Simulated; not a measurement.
# InH− (doublet): one geometry, many settings at distance In1–H2 = 4.120 Å

What do other methods and options give for InH− (doublet) at this geometry, and how long do they take?

Program: an electronic-structure code, Gaussian basis. Level of theory: the settings change from run to run. These are calculated values, not measurements.

18 further runs of the same task are left out: 1 for a known fault of the program, 12 that didn't finish, 5 set aside as unsound or not needed.

### Step 1. The geometry

The geometry derives from a PBE0/def2-TZVPD stationary point (not a proven minimum). One bond is set to the value named and the two fragments are kept rigid. No spin-orbit coupling is included. Elements past krypton take def2 core potentials.

2 atoms, charge -1, spin multiplicity 2.

Atoms are counted from 1 here; the program's logs count them from 0.

No contacts short enough for the rule that draws bonds.

### Step 2. CCSD(T) on UHF/def2-SVPD

Contents of in.yaml:

```yaml
crystal:
  periodic: [false, false, false]
  atoms:
    - {symbol: In, position_ang: [0.000000, 0.000000, 0.000000]}
    - {symbol: H, position_ang: [0.000000, 0.000000, 4.120000]}
basis:
  gaussian: {orbitals: def2-SVPD}
total_charge: -1
magnetization: {spin_polarized: true, initial_magnetization: 1}
correlation: {method: ccsd_t, electrons: outside_noble_gas}
scf: {lower_state_search: off}
```

On the command line:

```
$ dft run in.yaml --threads 1 --pin off --events-out ev --progress --plain --max-ram 2393MiB
```

Log:

```text
Functional definition: HF
  name "HF"
  cite "Fock, Z. Phys. 61, 126 (1930) doi:10.1007/BF01340294"
  parent pbe
  exchange = exact_x
  correlation = 0
these checks for a lower state are left out or cut short: stability, starts, cluster_reference, orbital_swaps, neighbouring_geometries, increment
505 factors; integrals over basis functions are off by at most 2.4e-4 eV
mean field evaluation 1: about -5160.7468 eV, gradient 7.7e0 eV
mean field evaluation 2: about -5160.7488 eV, gradient 7.7e0 eV
mean field evaluation 4: about -5161.7889 eV, gradient 8.8e-1 eV
mean field evaluation 8: about -5161.8084 eV, gradient 6.8e-2 eV
mean field evaluation 16: about -5162.0261 eV, gradient 5.9e-1 eV
mean field -5162.14831551 eV, -189.7054515651 hartree, gradient 1.8e-6 eV, S^2 1.601265; 0 other end points of the search recorded, 0 dependent functions left out
9 core orbitals not correlated: weight in the atoms' cores, before any rotation towards them, 1.000 or more for the frozen orbitals, at most 0.000 for the correlated occupied ones
reference -5162.14831551 eV, -189.7054515651 hartree; 3, 2 occupied and 28, 29 virtual orbitals, 505 factors
second order -1.02838716 eV of doubles, -0.00000000 eV of singles
cycle   1  -1.32008725 eV  change   -2.9e-1 eV  update   7.5e-2
cycle   2  -1.48377078 eV  change   -1.6e-1 eV  update   4.7e-2
cycle   3  -1.53162873 eV  change   -4.8e-2 eV  update   3.9e-2
cycle   4  -1.64641204 eV  change   -1.1e-1 eV  update   3.3e-2
cycle   5  -1.70211163 eV  change   -5.6e-2 eV  update   1.9e-2
cycle   6  -1.70630679 eV  change   -4.2e-3 eV  update   1.0e-2
cycle   7  -1.72711699 eV  change   -2.1e-2 eV  update   7.6e-3
cycle   8  -1.73754156 eV  change   -1.0e-2 eV  update   6.1e-3
cycle   9  -1.74739634 eV  change   -9.9e-3 eV  update   4.4e-3
cycle  10  -1.76094811 eV  change   -1.4e-2 eV  update   2.6e-3
cycle  11  -1.75841293 eV  change    2.5e-3 eV  update   1.8e-3
cycle  12  -1.76058822 eV  change   -2.2e-3 eV  update   1.2e-3
cycle  13  -1.76082728 eV  change   -2.4e-4 eV  update   8.0e-4
cycle  14  -1.75979877 eV  change    1.0e-3 eV  update   5.0e-4
cycle  15  -1.76007454 eV  change   -2.8e-4 eV  update   2.8e-4
cycle  16  -1.76006224 eV  change    1.2e-5 eV  update   1.6e-4
cycle  17  -1.76010573 eV  change   -4.3e-5 eV  update   1.1e-4
cycle  18  -1.76016155 eV  change   -5.6e-5 eV  update   7.5e-5
cycle  19  -1.76016088 eV  change    6.7e-7 eV  update   4.0e-5
cycle  20  -1.76016688 eV  change   -6.0e-6 eV  update   2.2e-5
cycle  21  -1.76014933 eV  change    1.8e-5 eV  update   1.4e-5
cycle  22  -1.76013499 eV  change    1.4e-5 eV  update   8.4e-6
cycle  23  -1.76012625 eV  change    8.7e-6 eV  update   3.8e-6
cycle  24  -1.76012400 eV  change    2.2e-6 eV  update   1.8e-6
perturbative correction -0.06888660 eV, -0.0025315359 hartree
Total energy: -5163.97732611 eV, -189.7726664651 hartree
Checks for a lower state left out: stability, starts, cluster_reference, orbital_swaps, neighbouring_geometries, increment
```

It took 0.63 s on 1 thread of Arm Neoverse V2, shared host.

From the report: ⟨S²⟩ of the determinant 1.601 (pure doublet: 0.75); correlation -1.8290 eV; T1 0.174; largest double amplitude 0.13. The determinant is far from a pure spin state, so its energy mixes those of several spin states (harmless only where they are near-degenerate, as at dissociation).

### Step 3. CCSD(T)/def2-SVPD

in.yaml, as its differences from that of step 2:

```diff
@@ -9,3 +9,4 @@
 magnetization: {spin_polarized: true, initial_magnetization: 1}
-correlation: {method: ccsd_t, electrons: outside_noble_gas}
-scf: {lower_state_search: off}
+hamiltonian: {xc: {name: PBE0}, pseudopotentials: {relativity: none}}
+correlation: {method: ccsd_t, electrons: all}
+scf: {omitted_lower_state_checks: [cluster_reference]}
```

Same command.

Log:

```text
Functional definition: PBE0
  name "PBE0"
  cite "Adamo & Barone, J. Chem. Phys. 110, 6158 (1999) doi:10.1063/1.478522"
  cite "Perdew, Burke & Ernzerhof, Phys. Rev. Lett. 77, 3865 (1996) doi:10.1103/PhysRevLett.77.3865"
  parent pbe
  parameter a = 0.25
  parameter kappa = 0.804
  parameter beta = 0.06672455060314922
  exchange = (1 - a)*pbe_x(kappa = kappa, mu = beta*pi^2/3) + a*exact_x
  correlation = pbe_c(beta = beta)
these checks for a lower state are left out or cut short: cluster_reference
505 factors; integrals over basis functions are off by at most 2.4e-4 eV
mean field evaluation 1: about -5185.8373 eV, gradient 1.1e1 eV
mean field evaluation 2: about -5185.8386 eV, gradient 1.1e1 eV
mean field evaluation 4: about -5186.6013 eV, gradient 6.5e0 eV
mean field evaluation 8: about -5187.6491 eV, gradient 3.6e-1 eV
mean field evaluation 16: about -5187.7155 eV, gradient 1.6e-1 eV
mean field evaluation 32: about -5187.7179 eV, gradient 1.3e-4 eV
mean field evaluation 64: about -5187.2206 eV, gradient 4.1e-1 eV
mean field evaluation 96: about -5186.9876 eV, gradient 5.0e-1 eV
mean field evaluation 128: about -5186.4137 eV, gradient 5.6e0 eV
mean field evaluation 160: about -5187.6274 eV, gradient 1.3e-1 eV
mean field -5187.71791303 eV, -190.6451169423 hartree, gradient 9.7e-7 eV, S^2 1.081605; 15 other end points of the search recorded, 0 dependent functions left out
reference -5161.67635986 eV, -189.6881075148 hartree; 12, 11 occupied and 28, 29 virtual orbitals, 505 factors
second order -2.67791338 eV of doubles, -0.21066464 eV of singles
cycle   1  -3.09926310 eV  change   -2.9e-1 eV  update   7.9e-2
cycle   2  -3.31233453 eV  change   -2.1e-1 eV  update   3.6e-2
cycle   3  -3.34754216 eV  change   -3.5e-2 eV  update   2.2e-2
cycle   4  -3.37091705 eV  change   -2.3e-2 eV  update   1.8e-2
cycle   5  -3.38712056 eV  change   -1.6e-2 eV  update   1.3e-2
cycle   6  -3.39953336 eV  change   -1.2e-2 eV  update   9.2e-3
cycle   7  -3.40508562 eV  change   -5.6e-3 eV  update   5.4e-3
cycle   8  -3.40982376 eV  change   -4.7e-3 eV  update   2.6e-3
cycle   9  -3.40804145 eV  change    1.8e-3 eV  update   1.4e-3
cycle  10  -3.40906068 eV  change   -1.0e-3 eV  update   9.1e-4
cycle  11  -3.40897728 eV  change    8.3e-5 eV  update   5.7e-4
cycle  12  -3.40908836 eV  change   -1.1e-4 eV  update   3.2e-4
cycle  13  -3.40918355 eV  change   -9.5e-5 eV  update   2.0e-4
cycle  14  -3.40902892 eV  change    1.5e-4 eV  update   1.2e-4
cycle  15  -3.40913787 eV  change   -1.1e-4 eV  update   6.1e-5
cycle  16  -3.40916448 eV  change   -2.7e-5 eV  update   2.7e-5
cycle  17  -3.40917227 eV  change   -7.8e-6 eV  update   1.4e-5
perturbative correction -0.12295939 eV, -0.0045186741 hartree
WARN: these amplitudes may be one of several solutions (largest doubles amplitude 0.09, level shift 0.64 eV)
Total energy: -5165.20849151 eV, -189.8179109591 hartree
Checks for a lower state left out: cluster_reference
```

Run time: 11 s. Hardware: 1 thread of Arm Neoverse V2, shared host.

From the report: ⟨S²⟩ of the determinant 1.082 (pure doublet: 0.75); correlation -3.5321 eV; T1 0.033; largest double amplitude 0.09. The orbitals are Kohn-Sham ones, so correlation energy and T1 don't compare with those on Hartree-Fock orbitals. The report flags that the cluster equations may have other roots.

### Step 4. CCSDT(Q) on UHF/def2-SVP

Contents of in.yaml:

```yaml
crystal:
  periodic: [false, false, false]
  atoms:
    - {symbol: In, position_ang: [0.000000, 0.000000, 0.000000]}
    - {symbol: H, position_ang: [0.000000, 0.000000, 4.120000]}
basis:
  gaussian: {orbitals: def2-SVP}
total_charge: -1
magnetization: {spin_polarized: true, initial_magnetization: 1}
correlation: {method: ccsdt_q, electrons: outside_noble_gas, diis_vectors: 4}
scf: {lower_state_search: off}
output: {forces: true}
```

Launched as before.

Log:

```text
Functional definition: HF
  name "HF"
  cite "Fock, Z. Phys. 61, 126 (1930) doi:10.1007/BF01340294"
  parent pbe
  exchange = exact_x
  correlation = 0
these checks for a lower state are left out or cut short: starts, cluster_reference, orbital_swaps, neighbouring_geometries, increment
645 factors; integrals over basis functions are off by at most 1.5e-7 eV
mean field evaluation 1: about -5160.5700 eV, gradient 7.7e0 eV
mean field evaluation 2: about -5160.5744 eV, gradient 7.7e0 eV
mean field evaluation 4: about -5161.5572 eV, gradient 8.6e-1 eV
mean field evaluation 8: about -5161.5746 eV, gradient 8.0e-2 eV
mean field evaluation 16: about -5162.0814 eV, gradient 7.1e-2 eV
mean field -5162.08161372 eV, -189.7030003197 hartree, gradient 7.0e-6 eV, S^2 1.623874; 0 other end points of the search recorded, 0 dependent functions left out
9 core orbitals not correlated: weight in the atoms' cores, before any rotation towards them, 1.000 or more for the frozen orbitals, at most 0.000 for the correlated occupied ones
reference -5162.08161372 eV, -189.7030003197 hartree; 3, 2 occupied and 19, 20 virtual orbitals, 645 factors
second order -0.91293033 eV of doubles, -0.00000000 eV of singles
cycle   1  -1.16624748 eV  change   -2.5e-1 eV  update   6.5e-2
cycle   2  -1.32835325 eV  change   -1.6e-1 eV  update   3.9e-2
cycle   3  -1.36011571 eV  change   -3.2e-2 eV  update   2.9e-2
cycle   4  -1.41063092 eV  change   -5.1e-2 eV  update   2.3e-2
cycle   5  -1.43353995 eV  change   -2.3e-2 eV  update   1.4e-2
cycle   6  -1.44227014 eV  change   -8.7e-3 eV  update   1.0e-2
cycle   7  -1.45517261 eV  change   -1.3e-2 eV  update   9.4e-3
cycle   8  -1.49613152 eV  change   -4.1e-2 eV  update   8.5e-3
cycle   9  -1.51372193 eV  change   -1.8e-2 eV  update   6.1e-3
cycle  10  -1.52241117 eV  change   -8.7e-3 eV  update   4.7e-3
cycle  11  -1.52609552 eV  change   -3.7e-3 eV  update   4.0e-3
cycle  12  -1.52941266 eV  change   -3.3e-3 eV  update   3.7e-3
cycle  13  -1.53729689 eV  change   -7.9e-3 eV  update   3.1e-3
cycle  14  -1.54123993 eV  change   -3.9e-3 eV  update   2.1e-3
cycle  15  -1.54288637 eV  change   -1.6e-3 eV  update   1.2e-3
cycle  16  -1.54296647 eV  change   -8.0e-5 eV  update   6.9e-4
cycle  17  -1.54276962 eV  change    2.0e-4 eV  update   4.3e-4
cycle  18  -1.54274726 eV  change    2.2e-5 eV  update   3.0e-4
cycle  19  -1.54278812 eV  change   -4.1e-5 eV  update   2.4e-4
cycle  20  -1.54295451 eV  change   -1.7e-4 eV  update   2.1e-4
cycle  21  -1.54313948 eV  change   -1.8e-4 eV  update   1.9e-4
cycle  22  -1.54347245 eV  change   -3.3e-4 eV  update   1.7e-4
cycle  23  -1.54387870 eV  change   -4.1e-4 eV  update   1.5e-4
cycle  24  -1.54410077 eV  change   -2.2e-4 eV  update   1.2e-4
cycle  25  -1.54423017 eV  change   -1.3e-4 eV  update   9.9e-5
cycle  26  -1.54436363 eV  change   -1.3e-4 eV  update   8.5e-5
cycle  27  -1.54446850 eV  change   -1.0e-4 eV  update   7.0e-5
cycle  28  -1.54456206 eV  change   -9.4e-5 eV  update   5.5e-5
cycle  29  -1.54461611 eV  change   -5.4e-5 eV  update   4.2e-5
cycle  30  -1.54464380 eV  change   -2.8e-5 eV  update   2.9e-5
cycle  31  -1.54464943 eV  change   -5.6e-6 eV  update   1.9e-5
cycle  32  -1.54465597 eV  change   -6.5e-6 eV  update   1.3e-5
cycle  33  -1.54465930 eV  change   -3.3e-6 eV  update   9.5e-6
cycle  34  -1.54466244 eV  change   -3.1e-6 eV  update   7.7e-6
cycle  35  -1.54466740 eV  change   -5.0e-6 eV  update   7.1e-6
cycle  36  -1.54468009 eV  change   -1.3e-5 eV  update   6.5e-6
cycle  37  -1.54469207 eV  change   -1.2e-5 eV  update   5.5e-6
cycle  38  -1.54470162 eV  change   -9.6e-6 eV  update   4.6e-6
cycle  39  -1.54471214 eV  change   -1.1e-5 eV  update   3.8e-6
cycle  40  -1.54471662 eV  change   -4.5e-6 eV  update   2.9e-6
cycle  41  -1.54471828 eV  change   -1.7e-6 eV  update   2.3e-6
cycle  42  -1.54471936 eV  change   -1.1e-6 eV  update   2.0e-6
cycle  43  -1.54472083 eV  change   -1.5e-6 eV  update   1.7e-6
cycle  44  -1.54472179 eV  change   -9.7e-7 eV  update   1.5e-6
cycle  45  -1.54472307 eV  change   -1.3e-6 eV  update   1.2e-6
cycle  46  -1.54472358 eV  change   -5.1e-7 eV  update   9.6e-7
cycle  47  -1.54472401 eV  change   -4.3e-7 eV  update   7.5e-7
cycle  48  -1.54472444 eV  change   -4.4e-7 eV  update   5.7e-7
cycle  49  -1.54472488 eV  change   -4.3e-7 eV  update   4.8e-7
cycle  50  -1.54472573 eV  change   -8.5e-7 eV  update   4.3e-7
cycle  51  -1.54472665 eV  change   -9.3e-7 eV  update   3.5e-7
cycle  52  -1.54472705 eV  change   -4.0e-7 eV  update   2.7e-7
cycle  53  -1.54472738 eV  change   -3.3e-7 eV  update   2.1e-7
cycle  54  -1.54472779 eV  change   -4.1e-7 eV  update   1.6e-7
cycle  55  -1.54472775 eV  change    4.6e-8 eV  update   9.4e-8
cycle  56  -1.54472782 eV  change   -7.1e-8 eV  update   7.9e-8
cycle  57  -1.54472786 eV  change   -4.3e-8 eV  update   6.7e-8
perturbative correction -0.00335356 eV, -0.0001232412 hartree
the calculation of the forces begins
Total energy: -5163.62969515 eV, -189.7598912628 hartree
Atom 0 at     0.000000     0.000000     0.000000 Å, force    -0.000000     0.000000     0.497890 eV/Å
Atom 1 at     0.000000     0.000000     4.120000 Å, force     0.000000    -0.000000    -0.497890 eV/Å
Dipole moment:    -0.000000     0.000000    -1.389940 e Å
Checks for a lower state left out: starts, cluster_reference, orbital_swaps, neighbouring_geometries, increment
```

It took 9.5 s on 1 thread of Arm Neoverse V2, shared host.

From the report: ⟨S²⟩ of the determinant 1.624 (pure doublet: 0.75); correlation -1.5481 eV; T1 0.150; largest double amplitude 0.38. The determinant is far from a pure spin state, so its energy mixes those of several spin states (harmless only where they are near-degenerate, as at dissociation).

### Step 5. MRCISD+Q(5,7)/def2-SVPD

Contents of in.yaml:

```yaml
crystal:
  periodic: [false, false, false]
  atoms:
    - {symbol: In, position_ang: [0.000000, 0.000000, 0.000000]}
    - {symbol: H, position_ang: [0.000000, 0.000000, 4.120000]}
basis:
  gaussian: {orbitals: def2-SVPD}
total_charge: -1
magnetization: {spin_polarized: false, initial_magnetization: 1}
correlation: {method: fic_mrcisd_q, electrons: outside_noble_gas, active_space: {window: {electrons: 5, orbitals: 7}}}
scf: {lower_state_search: off}
```

Same command.

Log:

```text
Functional definition: HF
  name "HF"
  cite "Fock, Z. Phys. 61, 126 (1930) doi:10.1007/BF01340294"
  parent pbe
  exchange = exact_x
  correlation = 0
these checks for a lower state are left out or cut short: stability, starts, cluster_reference, orbital_swaps, neighbouring_geometries, increment
505 factors; integrals over basis functions are off by at most 2.4e-4 eV
mean field evaluation 1: about -5160.6680 eV, gradient 1.0e1 eV
mean field evaluation 2: about -5160.6709 eV, gradient 1.0e1 eV
mean field evaluation 4: about -5161.7257 eV, gradient 8.1e-1 eV
mean field evaluation 8: about -5161.7341 eV, gradient 2.8e-1 eV
mean field -5161.73529805 eV, -189.6902734535 hartree, gradient 1.4e-6 eV, S^2 0.750000; 0 other end points of the search recorded, 0 dependent functions left out
reference -5161.73529805 eV, -189.6902734535 hartree; 12, 11 occupied and 28, 29 virtual orbitals, 505 factors
state -5163.08745503 eV, -189.7399643060 hartree
contracted CI cycle   1: correlation 0.00000000 eV, 0.0000000000 hartree, residual 5.10e0 eV
contracted CI cycle   2: correlation -0.82699673 eV, -0.0303915692 hartree, residual 1.33e0 eV
contracted CI cycle   3: correlation -0.88534742 eV, -0.0325359176 hartree, residual 3.50e-1 eV
contracted CI cycle   4: correlation -0.88943454 eV, -0.0326861166 hartree, residual 9.97e-2 eV
contracted CI cycle   5: correlation -0.88976981 eV, -0.0326984374 hartree, residual 3.63e-2 eV
contracted CI cycle   6: correlation -0.88980996 eV, -0.0326999128 hartree, residual 1.39e-2 eV
contracted CI cycle   7: correlation -0.88981678 eV, -0.0327001637 hartree, residual 5.85e-3 eV
contracted CI cycle   8: correlation -0.88981791 eV, -0.0327002052 hartree, residual 2.04e-3 eV
contracted CI cycle   9: correlation -0.88981805 eV, -0.0327002104 hartree, residual 7.79e-4 eV
state -5163.08745503 eV, -189.7399643060 hartree; corrected -5164.01602316 eV, -189.7740885552 hartree
Total energy: -5164.01602316 eV, -189.7740885552 hartree
Checks for a lower state left out: stability, starts, cluster_reference, orbital_swaps, neighbouring_geometries, increment
```

Wall time 5.5 s (1 thread of Arm Neoverse V2, shared host).

From the report: 735 determinants; active occupations 1.93, 1.84, 1.00, 0.16, 0.04, 0.02, 0.01.

### Step 6. CCSD(T) on ROHF/def2-SVPD

Contents of in.yaml:

```yaml
crystal:
  periodic: [false, false, false]
  atoms:
    - {symbol: In, position_ang: [0.000000, 0.000000, 0.000000]}
    - {symbol: H, position_ang: [0.000000, 0.000000, 4.120000]}
basis:
  gaussian: {orbitals: def2-SVPD}
total_charge: -1
magnetization: {spin_polarized: false, initial_magnetization: 1}
hamiltonian: {pseudopotentials: {relativity: scalar}}
correlation: {method: ccsd_t, electrons: all, diis_vectors: 4}
```

The command is unchanged.

Log:

```text
Functional definition: HF
  name "HF"
  cite "Fock, Z. Phys. 61, 126 (1930) doi:10.1007/BF01340294"
  parent pbe
  exchange = exact_x
  correlation = 0
505 factors; integrals over basis functions are off by at most 2.4e-4 eV
mean field evaluation 1: about -5160.6680 eV, gradient 1.0e1 eV
mean field evaluation 2: about -5160.6708 eV, gradient 1.0e1 eV
mean field evaluation 4: about -5161.7257 eV, gradient 8.1e-1 eV
mean field evaluation 8: about -5161.7342 eV, gradient 2.8e-1 eV
mean field evaluation 16: about -5161.6719 eV, gradient 3.7e0 eV
mean field evaluation 32: about -5161.7353 eV, gradient 2.3e-6 eV
mean field evaluation 64: about -5161.6397 eV, gradient 1.8e0 eV
mean field evaluation 96: about -5160.8702 eV, gradient 3.3e-5 eV
mean field evaluation 128: about -5160.7974 eV, gradient 9.3e-2 eV
mean field evaluation 160: about -5161.7158 eV, gradient 1.4e0 eV
mean field evaluation 192: about -5160.7974 eV, gradient 2.2e-2 eV
mean field evaluation 224: about -5159.2963 eV, gradient 1.5e0 eV
mean field evaluation 256: about -5161.7353 eV, gradient 4.6e-2 eV
mean field evaluation 288: about -5160.7974 eV, gradient 9.9e-3 eV
mean field evaluation 320: about -5159.3719 eV, gradient 7.4e-1 eV
mean field evaluation 352: about -5157.7644 eV, gradient 4.8e0 eV
mean field evaluation 384: about -5159.7378 eV, gradient 4.2e0 eV
mean field evaluation 416: about -5159.5169 eV, gradient 1.5e0 eV
mean field evaluation 448: about -5161.7353 eV, gradient 2.1e-2 eV
mean field evaluation 480: about -5161.7353 eV, gradient 8.0e-4 eV
mean field evaluation 512: about -5159.1655 eV, gradient 3.2e0 eV
mean field evaluation 544: about -5158.4603 eV, gradient 1.1e1 eV
mean field evaluation 576: about -5157.3419 eV, gradient 2.6e0 eV
mean field evaluation 608: about -5155.1034 eV, gradient 9.9e-4 eV
mean field -5161.73531361 eV, -189.6902740251 hartree, gradient 1.4e-6 eV, S^2 0.750000; 13 other end points of the search recorded, 0 dependent functions left out
mean field evaluation 640: about -5160.7468 eV, gradient 7.7e0 eV
mean field evaluation 672: about -5162.1338 eV, gradient 6.0e-1 eV
mean field evaluation 704: about -5161.8087 eV, gradient 6.6e-2 eV
mean field evaluation 736: about -5161.8121 eV, gradient 3.7e0 eV
mean field evaluation 768: about -5161.1608 eV, gradient 1.9e0 eV
mean field evaluation 800: about -5161.9342 eV, gradient 7.4e-2 eV
mean field evaluation 832: about -5161.7243 eV, gradient 8.0e-6 eV
mean field evaluation 864: about -5161.3913 eV, gradient 4.0e-1 eV
mean field evaluation 896: about -5161.9882 eV, gradient 6.2e-1 eV
mean field evaluation 928: about -5161.9184 eV, gradient 8.6e-1 eV
mean field evaluation 960: about -5161.9888 eV, gradient 6.8e-1 eV
determinant -5161.73531361 eV, -189.6902740251 hartree, with singles and doubles -5165.08887822 eV, -189.8135152516 hartree
determinant -5161.24552321 eV, -189.6722745602 hartree, with singles and doubles -5164.55119141 eV, -189.7937556257 hartree
determinant -5160.87023536 eV, -189.6584829861 hartree, with singles and doubles -5164.39069042 eV, -189.7878573230 hartree
determinant -5160.79736400 eV, -189.6558050128 hartree, with singles and doubles -5163.70927493 eV, -189.7628157659 hartree
determinant -5159.36072778 eV, -189.6030096055 hartree, with singles and doubles -5162.88546195 eV, -189.7325411973 hartree
determinant -5161.73531361 eV, -189.6902740251 hartree, with singles and doubles -5165.09530699 eV, -189.8137515046 hartree
determinant -5161.24552321 eV, -189.6722745602 hartree, with singles and doubles -5164.55297154 eV, -189.7938210443 hartree
unrestricted determinant -5162.14845750 eV, -189.7054567830 hartree, S^2 1.6013
reference -5161.73531361 eV, -189.6902740251 hartree; 12, 11 occupied and 28, 29 virtual orbitals, 505 factors
second order -2.60746646 eV of doubles, -0.04543380 eV of singles
cycle   1  -3.35999595 eV  change   -2.6e-6 eV  update   4.3e-6
perturbative correction -0.12183089 eV, -0.0044772026 hartree
Total energy: -5165.21714045 eV, -189.8182288015 hartree
Relativity: scalar
```

Run time: 11 s. Hardware: 1 thread of Arm Neoverse V2, shared host.

From the report: correlation -3.4818 eV; T1 0.036; largest double amplitude 0.09.

(Continued in part 2 of 2.)
